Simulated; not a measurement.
# Hf3B2Ru: a trial structure relaxed, part 3 of 3

Aim: relax a trial structure of Hf3B2Ru and see where it ends.

DFT PBE, scalar-relativistic, plane waves, PAW. The steps go on from the part before.

### 4 Spin check on a coarse mesh

input.yaml reads:

```yaml
crystal:
  lattice:
    - [2.6582968147, -4.404918139, 0.0]
    - [2.6582968147, 4.404918139, 0.0]
    - [0.0, 0.0, 4.2413312645]
  atoms:
    - { symbol: Hf, position: [0.2172076489, 0.7827923511, 0.0] }
    - { symbol: Hf, position: [0.7827923511, 0.2172076489, 0.0] }
    - { symbol: Hf, position: [0.0, 0.0, 0.5] }
    - { symbol: B, position: [0.0, 0.5, 0.5] }
    - { symbol: B, position: [0.5, 0.0, 0.5] }
    - { symbol: Ru, position: [0.5, 0.5, 0.0], spin: 1.0 }
basis:
  ecutwfc: 420
kpoints:
  mp_grid: { grid: [4, 4, 4] }
hamiltonian:
  xc: pbe
scf:
  occupations: { method: gaussian, width: 0.1 }
  lower_state_search: "off"
output:
  forces: true
  stress: true
  eigenvalues: true
  populations: true
magnetization:
  spin_polarized: true
```

Command:

```console
$ dft run input.yaml --threads 1 --pin off --max-ram 2560MiB --backend cpu --events-out ev --progress --plain --runs-dir out
```

The program printed, shortened:

```text
[...]
SCF converged after 24 iterations
Magnetization: 0.0009 μB (50.0005 up, 49.9995 down)
Absolute magnetization: 0.0011 μB (∫|ρ↑−ρ↓|, with the PAW one-centre terms)
Spin contamination: 0.0000 ħ² per cell (⟨S²⟩ above its minimum at these occupations)
[...]
        0.000000      -0.000000      -0.058404
  P = ⅓ Tr σ = -0.0412 GPa (-0.412 kbar)
--- Band table (eV; the first three rows and the last of 42) ---
[...]
--- Löwdin populations: 6 sites ---
  site symbol       q [e]    m [muB]
     0     Hf     25.6767     0.0000
     1     Hf     25.6767     0.0000
     2     Hf     25.5311     0.0000
     3      B      3.5264    -0.0000
     4      B      3.5264    -0.0000
     5     Ru     15.8922     0.0009
  spilling = 0.001705 (of n_electrons = 100.000000)
```

Wall time 75 s (1 thread of Intel Xeon at 2.50GHz (Skylake/Cascade Lake), shared host); peak memory 0.54 GiB.

By site:

| atom | Löwdin electrons |
| --- | --- |
| Hf1 | 25.68 |
| Hf2 | 25.68 |
| Hf3 | 25.53 |
| B4 | 3.53 |
| B5 | 3.53 |
| Ru6 | 15.89 |

The Löwdin counts miss 0.17 of the 100 electrons, which the atomic orbitals do not span, so they are no charges.

The same cell is solved with trial moments on Ru. The largest site moment that stays is 0.00 μB and the cell's total 0.00 μB. The workflow keeps spin only above 0.25 μB on a site, so the next run goes without spin.

### 5 Final relaxation

The end of the coarse run is made exact in the group found at a tolerance of 0.06 Å and reduced to its primitive cell.

input.yaml: that of step 4 with these lines changed.

```diff
@@ -11,3 +11,3 @@
     - { symbol: B, position: [0.5, 0.0, 0.5] }
-    - { symbol: Ru, position: [0.5, 0.5, 0.0], spin: 1.0 }
+    - { symbol: Ru, position: [0.5, 0.5, 0.0] }
 basis:
@@ -15,3 +15,3 @@
 kpoints:
-  mp_grid: { grid: [4, 4, 4] }
+  mp_grid: { grid: [8, 8, 10] }
 hamiltonian:
@@ -20,3 +20,2 @@
   occupations: { method: gaussian, width: 0.1 }
-  lower_state_search: "off"
 output:
@@ -25,4 +24,6 @@
   eigenvalues: true
-  populations: true
-magnetization:
-  spin_polarized: true
+relax:
+  adjacent_minimum: "off"
+  f_tol: 0.01
+  max_steps: 80
+  cell: { stress_tol: 0.05 }
```

Command:

```console
$ dft run input.yaml --threads 1 --pin off --max-ram 2560MiB --backend cpu --events-out ev --progress --plain --runs-dir out
```

The program printed:

```text
Warning: RAYON_NUM_THREADS=1 ignored (pool sized by the plan → 1); use --threads N
[... 10 set-up lines as earlier in the session ...]
Crystal: 6 atoms, lattice volume = 99.328 Å³
Basis set: ecut = 420 eV, 1961 PW (Γ), exchange–correlation on 72×72×60 points (8 copies of the dense FFT grid, shifted against one another)
Bands: 60, of which v1, the nominal top of the filled ones, is band 50 counted from 1 (49 counted from 0)
[... 1 set-up line as earlier in the session ...]
Space group: Cmmm (ITA 65), of the structure as read, at distance tolerance 4.6e-5 Å
k-points: 126 of 640
[... 10 set-up lines as earlier in the session ...]
SCF iter   1: F=—  HF=-53351.439267 eV  |F-HF|=—  |Δ(HF+E_count)|=         —  Δρ=8.83e-3  dr2=4.49e-2  ethr=1.77e-3  ⟨swp⟩=4.7  Hψ=22427  notcnv=0  defer=14
preconditioner: auto → Kerker (q_TF=auto, 2.731 Å⁻¹)  [metal: Δε(μ)=0.006 eV  Ē_g=15.241 eV  σ=0.100 eV  W_gap=0.03  n_scr=26 (ndim 8)  ℏωp=34.6 eV  f_vac=0.000  D(μ)=5.05/eV (n_scr^D=46)]
SCF iter   2: F=—  HF=-53351.432991 eV  |F-HF|=—  |Δ(HF+E_count)|=   6.28e-3  Δρ=4.81e-3  dr2=1.56e-2  ethr=4.49e-5  ⟨swp⟩=2.0  Hψ=9874  notcnv=0  defer=20
SCF iter   3: F=—  HF=-53351.430535 eV  |F-HF|=—  |Δ(HF+E_count)|=   2.46e-3  Δρ=6.63e-4  dr2=5.05e-4  ethr=1.56e-5  ⟨swp⟩=2.2  Hψ=11338  notcnv=0  defer=20
SCF iter   4: F=—  HF=-53351.430270 eV  |F-HF|=—  |Δ(HF+E_count)|=   2.65e-4  Δρ=4.67e-4  dr2=1.49e-4  ethr=5.05e-7  ⟨swp⟩=2.0  Hψ=13346  notcnv=0  defer=20
SCF iter   5: F=—  HF=-53351.430258 eV  |F-HF|=—  |Δ(HF+E_count)|=   1.22e-5  Δρ=1.44e-4  dr2=2.52e-5  ethr=1.49e-7  ⟨swp⟩=2.0  Hψ=10728  notcnv=0  defer=20
SCF iter   6: F=—  HF=-53351.430309 eV  |F-HF|=—  |Δ(HF+E_count)|=   5.10e-5  Δρ=4.43e-5  dr2=2.30e-6  ethr=2.52e-8  ⟨swp⟩=2.0  Hψ=9659  notcnv=0  defer=20
SCF iter   7: F=—  HF=-53351.430309 eV  |F-HF|=—  |Δ(HF+E_count)|=   6.38e-7  Δρ=2.83e-5  dr2=6.63e-7  ethr=2.30e-9  ⟨swp⟩=2.0  Hψ=13269  notcnv=0  defer=20
SCF iter   8: F=—  HF=-53351.430309 eV  |F-HF|=—  |Δ(HF+E_count)|=   6.04e-7  Δρ=1.24e-5  dr2=1.56e-7  ethr=6.63e-10  ⟨swp⟩=2.0  Hψ=13334  notcnv=0  defer=20
SCF iter   9: F=-53351.430309 eV  HF=-53351.430309 eV  |F-HF|=1.89e-10  |Δ(HF+E_count)|=   1.59e-8  Δρ=3.60e-6  dr2=1.43e-8  ethr=1.00e-10  ⟨swp⟩=9.3  Hψ=32122  notcnv=0
SCF 1 converged in 9 iterations: F = -53351.430309 eV  dr2 = 1.43e-8
relax step   1: F+E_penalty+E_count = -53351.43030873 eV  Δ(F+E_penalty+E_count) = +0.000e0 eV  max|allowed force component| = 2.512e-2 eV/Å  Δτ_max = 0.0000 Å  P = -0.150 GPa  Ω = 99.328 Å³  (9 SCF iters, dr2 threshold 1.00e-7 eV, accepted)
Crystal: 6 atoms, lattice volume = 99.111 Å³
Basis set: ecut = 420 eV, 1953 PW (Γ), exchange–correlation on 72×72×60 points (8 copies of the dense FFT grid, shifted against one another)
[... 2 set-up lines as earlier in the session ...]
iter 1 solved again at ethr=2.26e-6 eV; its pass at ethr=3.10e-3 eV (dr2=2.26e-3 eV) is discarded
SCF iter   1: F=—  HF=-53351.430709 eV  |F-HF|=—  |Δ(HF+E_count)|=         —  Δρ=9.71e-4  dr2=2.21e-3  ethr=2.26e-6  ⟨swp⟩=2.7  Hψ=30766  notcnv=0
preconditioner: auto → Kerker (q_TF=auto, 2.732 Å⁻¹)  [metal: Δε(μ)=0.004 eV  Ē_g=15.208 eV  σ=0.100 eV  W_gap=0.02  n_scr=26 (ndim 8)  ℏωp=34.6 eV  f_vac=0.000  D(μ)=5.23/eV (n_scr^D=46)]
SCF iter   2: F=—  HF=-53351.430502 eV  |F-HF|=—  |Δ(HF+E_count)|=   2.06e-4  Δρ=4.69e-4  dr2=5.95e-4  ethr=2.21e-6  ⟨swp⟩=1.0  Hψ=7563  notcnv=0
SCF iter   3: F=—  HF=-53351.430417 eV  |F-HF|=—  |Δ(HF+E_count)|=   8.56e-5  Δρ=8.67e-5  dr2=1.74e-5  ethr=5.95e-7  ⟨swp⟩=1.7  Hψ=7738  notcnv=0
SCF iter   4: F=—  HF=-53351.430458 eV  |F-HF|=—  |Δ(HF+E_count)|=   4.06e-5  Δρ=5.28e-5  dr2=3.13e-6  ethr=1.74e-8  ⟨swp⟩=2.0  Hψ=13661  notcnv=0
SCF iter   5: F=—  HF=-53351.430456 eV  |F-HF|=—  |Δ(HF+E_count)|=   1.37e-6  Δρ=2.21e-5  dr2=4.02e-7  ethr=3.13e-9  ⟨swp⟩=2.0  Hψ=12761  notcnv=0
SCF iter   6: F=-53351.430456 eV  HF=-53351.430456 eV  |F-HF|=9.68e-9  |Δ(HF+E_count)|=   1.42e-8  Δρ=4.41e-6  dr2=2.35e-8  ethr=1.83e-10  ⟨swp⟩=4.4  Hψ=27511  notcnv=0
SCF 2 converged in 6 iterations: F = -53351.430456 eV  dr2 = 2.35e-8
relax step   2: F+E_penalty+E_count = -53351.43045611 eV  Δ(F+E_penalty+E_count) = -1.474e-4 eV  max|allowed force component| = 1.195e-2 eV/Å  Δτ_max = 0.0027 Å  P = +0.138 GPa  Ω = 99.111 Å³  energy of the carried Pulay correction = +1.099e-4 eV  (6 SCF iters, dr2 threshold 1.83e-7 eV, accepted)
Crystal: 6 atoms, lattice volume = 99.225 Å³
iter 1 solved again at ethr=6.41e-7 eV; its pass at ethr=3.10e-3 eV (dr2=6.41e-4 eV) is discarded
SCF iter   1: F=—  HF=-53351.430524 eV  |F-HF|=—  |Δ(HF+E_count)|=         —  Δρ=5.22e-4  dr2=6.34e-4  ethr=6.41e-7  ⟨swp⟩=3.0  Hψ=31012  notcnv=0
preconditioner: auto → Kerker (q_TF=auto, 2.732 Å⁻¹)  [metal: Δε(μ)=0.009 eV  Ē_g=15.204 eV  σ=0.100 eV  W_gap=0.05  n_scr=26 (ndim 8)  ℏωp=34.6 eV  f_vac=0.000  D(μ)=5.23/eV (n_scr^D=46)]
SCF iter   2: F=—  HF=-53351.430480 eV  |F-HF|=—  |Δ(HF+E_count)|=   4.44e-5  Δρ=2.43e-4  dr2=1.59e-4  ethr=6.34e-7  ⟨swp⟩=1.0  Hψ=7560  notcnv=0
SCF iter   3: F=—  HF=-53351.430505 eV  |F-HF|=—  |Δ(HF+E_count)|=   2.51e-5  Δρ=4.29e-5  dr2=4.25e-6  ethr=1.59e-7  ⟨swp⟩=1.4  Hψ=7646  notcnv=0
SCF iter   4: F=—  HF=-53351.430505 eV  |F-HF|=—  |Δ(HF+E_count)|=   5.95e-7  Δρ=2.47e-5  dr2=6.08e-7  ethr=4.25e-9  ⟨swp⟩=2.0  Hψ=13681  notcnv=0
iter 5 did not close the SCF: its close was put off for the readings that it lacked (scf_convergence_deferred on its scf_iter line)
SCF iter   5: F=-53351.430504 eV  HF=-53351.430504 eV  |F-HF|=2.00e-8  |Δ(HF+E_count)|=   5.04e-7  Δρ=1.04e-5  dr2=8.78e-8  ethr=6.08e-10  ⟨swp⟩=2.1  Hψ=13607  notcnv=0
SCF iter   6: F=-53351.430504 eV  HF=-53351.430504 eV  |F-HF|=1.08e-9  |Δ(HF+E_count)|=   1.40e-9  Δρ=2.05e-6  dr2=4.50e-9  ethr=8.78e-11  ⟨swp⟩=2.2  Hψ=27153  notcnv=0
SCF 3 converged in 6 iterations: F = -53351.430504 eV  dr2 = 4.50e-9
relax step   3: F+E_penalty+E_count = -53351.43050404 eV  Δ(F+E_penalty+E_count) = -4.793e-5 eV  max|allowed force component| = 1.182e-3 eV/Å  Δτ_max = 0.0008 Å  P = -0.005 GPa  Ω = 99.225 Å³  energy of the carried Pulay correction = +5.244e-5 eV  (6 SCF iters, dr2 threshold 1.68e-7 eV, accepted)
Initial wavefunctions: pseudopotential atomic-orbital guess (no wavefunctions were taken with the density)
iter 1 solved again at ethr=1.17e-7 eV; its pass at ethr=3.10e-3 eV (dr2=1.17e-4 eV) is discarded
SCF iter   1: F=—  HF=-53351.430400 eV  |F-HF|=—  |Δ(HF+E_count)|=         —  Δρ=3.41e-6  dr2=7.01e-9  ethr=1.17e-7  ⟨swp⟩=3.3  Hψ=43805  notcnv=0
eigensolver tolerance schedule: the retry pair's looser diagonalisation over-reported the residual by 16669.92 of it (diagonalisation noise at 1.69 of the residual, at the tolerance the schedule requests for it); recorded, not acted on — ethr = c·dr2/N_el stays at c = 1.0e-1
preconditioner: auto → Kerker (q_TF=auto, 2.732 Å⁻¹)  [metal: Δε(μ)=0.008 eV  Ē_g=15.205 eV  σ=0.100 eV  W_gap=0.04  n_scr=26 (ndim 8)  ℏωp=34.6 eV  f_vac=0.000  D(μ)=5.22/eV (n_scr^D=46)]
SCF iter   2: F=—  HF=-53351.430454 eV  |F-HF|=—  |Δ(HF+E_count)|=   5.35e-5  Δρ=1.90e-6  dr2=2.83e-9  ethr=7.01e-12  ⟨swp⟩=3.8  Hψ=21708  notcnv=0
SCF iter   3: F=—  HF=-53351.430454 eV  |F-HF|=—  |Δ(HF+E_count)|=  3.49e-10  Δρ=1.25e-6  dr2=1.50e-9  ethr=2.83e-12  ⟨swp⟩=2.0  Hψ=10063  notcnv=0
SCF iter   4: F=—  HF=-53351.430454 eV  |F-HF|=—  |Δ(HF+E_count)|=  4.66e-10  Δρ=6.44e-7  dr2=5.42e-10  ethr=1.50e-12  ⟨swp⟩=1.8  Hψ=7758  notcnv=0
SCF iter   5: F=—  HF=-53351.430454 eV  |F-HF|=—  |Δ(HF+E_count)|=  4.37e-11  Δρ=2.38e-7  dr2=1.07e-10  ethr=1.00e-12  ⟨swp⟩=1.4  Hψ=7605  notcnv=0
SCF iter   6: F=-53351.430454 eV  HF=-53351.430454 eV  |F-HF|=2.91e-11  |Δ(HF+E_count)|=    0.00e0  Δρ=9.46e-8  dr2=2.09e-11  ethr=1.00e-12  ⟨swp⟩=5.4  Hψ=30165  notcnv=0
SCF 4 converged in 6 iterations: F = -53351.430454 eV  dr2 = 2.09e-11
relax step   4: F+E_penalty+E_count = -53351.43045363 eV  Δ(F+E_penalty+E_count) = +5.041e-5 eV  max|allowed force component| = 1.159e-3 eV/Å  Δτ_max = 0.0000 Å  P = -0.005 GPa  Ω = 99.225 Å³  stress off target by 1.10e-2 GPa  SCF on the basis re-selected at this cell (its energy is not comparable with the rows above)  (6 SCF iters)
basis re-selected at this cell: Δ(F+E_penalty+E_count) = +5.041e-5 eV, ΔP = -0.000 GPa vs the last step (what re-selecting the basis moved, of the pressure what is left beyond the Pulay correction that the steps carried, after the strain that the cell walked since its last selection, with what the two solves' SCF thresholds leave and, on support functions, any second-order correction that the steps lacked; it is no measure of the basis error at this ecutwfc). This SCF's stress stands 1.10e-2 GPa from its target on what of the cell is left free (relax.cell.stress_tol is 5.00e-2 GPa) and its largest allowed force component is 1.16e-3 eV/Å (relax.f_tol is 1.00e-2 eV/Å): within both
SCF converged after 6 iterations
Free energy (F): -53351.430454 eV
Harris-Foulkes:  -53351.430454 eV  (|F-HF|=2.91e-11)
Internal energy: -53351.404332 eV  (E = F + TS)
E sigma→0 (E₀):  -53351.417393 eV
Entropy (-TS):   -0.026122 eV (-4.354 meV/atom)
Fermi energy:    17.391031 eV
--- Per-component energies (eV) ---
  E_band       = -115.579112
  E_kinetic    = 1883.384033
  E_local      = -19125.137997  (includes V_loc(G=0)·N_el)
  E_nonlocal   = -3359.351216
  E_hartree    = 8783.503548
  E_xc         = -1153.443878
  E_vxc        = -1112.046861  (∫ρ·V_xc dr)
  E_paw        = -24405.660062  (= ΣΔE_a)
  E_vpaw       = 4030.565861  (= ΣTr[D̂ρ^β])
  E_aug_tail   = -0.000181  (compensation charges beyond the density's cutoff)
  E_ewald      = -15974.698580
  E_smearing   = -0.026122  (= −TS)
  E_closure    = 0.000000  (closes the sum)
  Σ components = -53351.430454   (vs F -53351.430454, Δ=0.00e0)
--- Forces (eV/Å), atoms counted from 1 ---
  atom   1  Hf     0.00000000    -0.00115877     0.00000000
  atom   2  Hf    -0.00000000     0.00115877    -0.00000000
  atom   3  Hf     0.00000000     0.00000000     0.00000000
  atom   4  B      0.00000000     0.00000000     0.00000000
  atom   5  B      0.00000000    -0.00000000     0.00000000
  atom   6  Ru     0.00000000     0.00000000     0.00000000
  max |Σ_I F_I| component: 2.17e-19 eV/Å
--- Stress (GPa, compression-positive) ---
       -0.001128       0.000000       0.000000
        0.000000      -0.004119      -0.000000
        0.000000      -0.000000      -0.010959
  P = ⅓ Tr σ = -0.0054 GPa (-0.054 kbar)
--- Band table (eV; the first three rows and the last of 126) ---
  k-point 0: bands = ["-54.5750", "-44.3262", "-43.8491", "-43.7207", "-24.8739", "-24.5339", "-24.4654", "-13.3683", "-13.3366", "-13.1162", "-13.0112", "-12.6293", "-12.4539", "-12.4330", "-12.4235", "-11.8020", "5.6369", "5.6376", "5.6845", "5.7047", "5.7149", "5.7527", "5.7561", "6.2048", "6.2133", "6.2172", "6.2196", "6.2225", "6.2329", "6.2344", "6.2364", "6.2418", "6.2460", "6.2522", "6.2580", "6.3189", "6.3253", "8.1757", "12.7068", "13.1109", "13.6993", "14.4552", "15.0093", "15.2304", "15.4565", "15.9885", "16.0589", "16.2090", "16.3104", "16.5143", "16.8409", "17.9027", "19.1091", "19.9894", "20.0184", "20.5233", "20.7490", "20.9182", "22.2583", "23.1207"]
  k-point 1: bands = ["-54.5749", "-44.3257", "-43.8497", "-43.7207", "-24.8738", "-24.5339", "-24.4656", "-13.3681", "-13.3401", "-13.1213", "-13.0106", "-12.6313", "-12.5135", "-12.4316", "-12.3602", "-11.8024", "5.6371", "5.6374", "5.6843", "5.7048", "5.7140", "5.7527", "5.7562", "6.2055", "6.2136", "6.2171", "6.2190", "6.2232", "6.2329", "6.2341", "6.2365", "6.2418", "6.2447", "6.2530", "6.2578", "6.3192", "6.3250", "8.2876", "12.4908", "13.1178", "13.7797", "14.6831", "14.9285", "15.2353", "15.4858", "15.9286", "15.9646", "16.2054", "16.4346", "16.7319", "16.8401", "17.8868", "19.1191", "19.7810", "19.8717", "20.6241", "20.7346", "20.9442", "22.1224", "22.7606"]
  k-point 2: bands = ["-54.5749", "-44.3242", "-43.8512", "-43.7206", "-24.8738", "-24.5338", "-24.4662", "-13.3675", "-13.3486", "-13.1355", "-13.0090", "-12.6400", "-12.5726", "-12.4255", "-12.2906", "-11.8037", "5.6367", "5.6377", "5.6836", "5.7050", "5.7117", "5.7526", "5.7563", "6.2071", "6.2145", "6.2170", "6.2172", "6.2252", "6.2329", "6.2336", "6.2367", "6.2415", "6.2418", "6.2550", "6.2574", "6.3199", "6.3240", "8.6107", "12.0882", "13.0599", "13.9633", "14.8557", "15.0497", "15.2486", "15.5226", "15.5999", "15.9016", "16.3612", "16.8691", "16.8697", "17.2358", "17.8282", "18.8381", "19.4406", "19.8645", "20.3122", "20.9903", "21.0090", "21.4925", "22.1895"]
  k-point 125: bands = ["-54.5748", "-44.3202", "-43.8562", "-43.7196", "-24.8689", "-24.5344", "-24.4674", "-13.4078", "-13.3639", "-13.2641", "-13.0052", "-12.5322", "-12.4785", "-12.4498", "-12.3291", "-11.8039", "5.6345", "5.6393", "5.6775", "5.7065", "5.7072", "5.7494", "5.7583", "6.2070", "6.2081", "6.2196", "6.2282", "6.2312", "6.2322", "6.2328", "6.2358", "6.2400", "6.2409", "6.2532", "6.2567", "6.3189", "6.3222", "10.7719", "11.7091", "12.5596", "13.1229", "14.3607", "14.4144", "14.4460", "15.8035", "15.9822", "16.1660", "16.2959", "16.7812", "17.0024", "17.4915", "18.4261", "19.0688", "19.1105", "19.9326", "20.5947", "20.6963", "20.7152", "20.8221", "21.4215"]
--- Relaxed structure (3 steps of the walk, 3 accepted, 1 SCFs on fresh bases) ---
  F+E_penalty+E_count = -53351.43045363 eV   max|allowed force component| = 1.159e-3 eV/Å   (the final SCF, on the basis selected at the relaxed cell)
  cell:  # Å, volume = 99.2248 Å³
    - [2.655300970350113, -4.405776419869074, -2.5298515373634623e-33]
    - [2.655300970350113, 4.405776419869074, 1.866560636731725e-33]
    - [-5.291426485467979e-34, 2.1165705941871915e-33, 4.240860488602469]
  atoms:
    - { symbol: Hf, position: [0.2174292943335685, 0.7825707056664315, 0.0] }
    - { symbol: Hf, position: [0.7825707056664315, 0.2174292943335685, 4.276423536147513e-50] }
    - { symbol: Hf, position: [-3.4026610043037063e-35, 8.14569202622894e-37, 0.5] }
    - { symbol: B, position: [1.6992148081721896e-34, 0.5, 0.5] }
    - { symbol: B, position: [0.5, -7.028255956961588e-35, 0.5] }
    - { symbol: Ru, position: [0.5, 0.5, 2.1382117680737565e-50] }
```

Wall time 6 min (1 thread of Intel Xeon at 2.50GHz (Skylake/Cascade Lake), shared host); peak memory 0.8 GiB.

Relaxation path:

```csv
step,energy from step 1 (eV/cell),largest force component (eV/Å),pressure (GPa),volume (Å³)
1,0.0000,0.0251,-0.15,99.33
2,-0.0001,0.0119,0.14,99.11
3,-0.0002,0.0012,-0.01,99.22
4,-0.0001,0.0012,-0.01,99.22
```

Step 1 is the start. Step 4 repeats the geometry before it on a plane-wave basis chosen anew for that cell, so its energy need not be comparable with the rows above.

Lengths and angles in the start's conventional setting:

|  | before | after | change |
| --- | --- | --- | --- |
| a (Å) | 5.317 | 5.311 | -0.1 % |
| b (Å) | 8.810 | 8.812 | 0.0 % |
| c (Å) | 4.241 | 4.241 | 0.0 % |
| volume (Å³/atom) | 16.55 | 16.54 | -0.1 % |
| shortest distance (Å) | 2.491 | 2.490 | -0.1 % |
| space group (0.01 Å) | Cmmm | Cmmm | same |

The run keeps the 8 symmetry operations of the start, so it could not have lowered the symmetry.

### 6 The same system, input altered

input.yaml reads:

```yaml
crystal:
  lattice:
    - [2.6553009704, -4.4057764199, 0.0]
    - [2.6553009704, 4.4057764199, 0.0]
    - [0.0, 0.0, 4.2408604886]
  atoms:
    - { symbol: Hf, position: [0.2174292943, 0.7825707057, 0.0] }
    - { symbol: Hf, position: [0.7825707057, 0.2174292943, 0.0] }
    - { symbol: Hf, position: [0.0, 0.0, 0.5] }
    - { symbol: B, position: [0.0, 0.5, 0.5] }
    - { symbol: B, position: [0.5, 0.0, 0.5] }
    - { symbol: Ru, position: [0.5, 0.5, 0.0] }
basis:
  ecutwfc: 420
kpoints:
  mp_grid: { grid: [8, 8, 10] }
hamiltonian:
  xc: pbe
  hubbard: { sites: [{ species: Ru, l: d, u_eff: -5.0 }] }
scf:
  occupations: { method: gaussian, width: 0.1 }
  max_iter: 60
output:
  forces: true
  eigenvalues: true
  stress: true
```

Command:

```console
$ dft run input.yaml --threads 1 --pin off --max-ram 2560MiB --backend cpu --events-out ev --progress --plain --runs-dir out
```

The program printed, shortened:

```text
Warning: RAYON_NUM_THREADS=1 ignored (pool sized by the plan → 1); use --threads N
Hf: projections on atomic orbitals take those of the free atom [Kr 4d10] 4f14 5s2 5p6 5d2 6s2, of charge +0.00 (hamiltonian.pseudopotentials.projection_atoms); the dataset's partial waves leave at most 4.9e-5 of an orbital's norm unspanned inside its sphere
[...]
  atom   3  Hf     0.00000000    -0.00000000     0.00000000
  atom   4  B      0.00000000    -0.00000000     0.00000000
  atom   5  B     -0.00000000     0.00000000     0.00000000
  atom   6  Ru     0.00000000    -0.00000000     0.00000000
[...]
--- Stress (GPa, compression-positive) ---
       -0.330440       0.000000       0.000000
        0.000000      -0.161884      -0.000000
        0.000000      -0.000000       0.727314
  P = ⅓ Tr σ = 0.0783 GPa (0.783 kbar)
--- Band table (eV; the first three rows and the last of 126) ---
[...]
Occupation matrices written to <dir>
```

It took 3.3 min on 1 thread of Intel Xeon at 2.50GHz (Skylake/Cascade Lake), shared host; peak memory 1.3 GiB.

### 7 A look at that input

The program finished normally. Convergence says nothing about whether the input makes sense.

In the input, hamiltonian.hubbard.sites is [{species: Ru, l: d, u_eff: -5.0}]. The U is negative: it rewards fractional occupations of the shell, where a positive U penalises them, and shifts its filled levels up and its empty ones down.

To undo it: delete hamiltonian.hubbard.sites.

| run | ending | energy change | pressure (GPa) | gap (eV) | force (eV/Å) | cycles | time |
| --- | --- | --- | --- | --- | --- | --- | --- |
| step 5 | converged | 0 | 0.0 | 0.00 | 0.00 | - | 6 min |
| altered | converged | -829.2 meV/atom (Hubbard term changed: no physical gain or loss) | 0.1 | 0.00 | 0.07 | 16 | 3.3 min |

Changing the Hubbard U moves the energy by -829.2 meV/atom, and the largest force goes from 0.00 to 0.07 eV/Å. The U term adds an energy of its own, so the shift says nothing about which run is better.

### 8 What came out

The summary covers parts 1 to 3. Changes of volume or cell count from the first structure of part 1.

```
                              quantity                                                                      value
symmetry at the end (tolerance 0.05 Å)                                                  space group Cmmm (No. 65)
                     conventional cell  a = 5.311 Å, b = 8.812 Å, c = 4.241 Å, α = 90.00°, β = 90.00°, γ = 90.00°
                                volume                                                              16.54 Å³/atom
              energy over the elements                                                              +0.53 eV/atom
                       gap on the mesh                                                               none (metal)
```

The space group Cmmm (No. 65) is kept, and the volume per atom grows by 24.0 % from the first guess. With a positive formation energy it can't be a ground state. No finished test with a distortion of lower symmetry is shown, so the end may be a saddle point. Spin-orbit coupling is left out for Hf. Other magnetic orders were not searched.
